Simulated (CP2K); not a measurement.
## IrRu under changes of volume

One of the cells (13.924 Å³/atom); the others are scaled copies at fixed shape and fractional positions:

```
Ir Ru
1.0
     2.72491    0.00000    0.00000
    -1.36246    2.35984    0.00000
     0.00000    0.00000    4.33070
Ir Ru
1 1
Direct
  0.00000 0.00000 0.50000
  0.66667 0.33333 0.00000
```

The cell comes from a database or a generator and needn't be the stable form of this composition.

- Program: CP2K 2026.2
- Functional: PBEsol
- Potentials or basis: POTENTIAL_UZH Ir GTH-PBE-q17, Ru GTH-PBE-q16; TZVP-MOLOPT-PBE-GTH basis
- Density cutoff: 6123 eV
- k mesh: 11 × 11 × 6
- Occupations: fermi-dirac, width 0.05 eV
- Spin: no spin polarisation

```csv
volume (Å³/atom),energy over the lowest point (meV/atom),pressure (GPa)
13.089,?,?
13.367,11.46,10.9
13.645,0.00,2.6
13.924,2.21,-4.8
14.202,16.54,-11.4
14.481,41.59,-17.2
14.759,76.14,-22.3
```

Q: What does the run at 13.089 Å³/atom give?

A: Energy over the lowest point 38.33 meV/atom; pressure 20.3 GPa.

Worked out: A Birch-Murnaghan fit of order 3 (a polynomial in V^(-2/3)) to the other rows has its minimum at 13.74 Å³/atom with B0 = V·E''(V) = 373 GPa and B' = 5.0 at fixed shape and positions, which overstates the stiffness. It gives 38.28 meV/atom at 13.089 Å³/atom, against the run's 38.33, and -dE/dV = 20.3 GPa, against 20.3.

Energies are extrapolated to zero smearing.

Caveats: the potentials were made for another functional, which shifts forces and pressure; the basis of atomic orbitals isn't converged, which shifts pressures, moduli and gaps.

Cost: 7 timed runs behind this (PBEsol single point; inputs of 2 atoms) took 2 to 2.8 min of wall time each (median 2.8 min), on one thread of Arm Neoverse V2. Launch command: `OMP_NUM_THREADS=1 cp2k.psmp -i irru_eos.inp -o irru_eos.out`. The hosts were shared with other jobs.
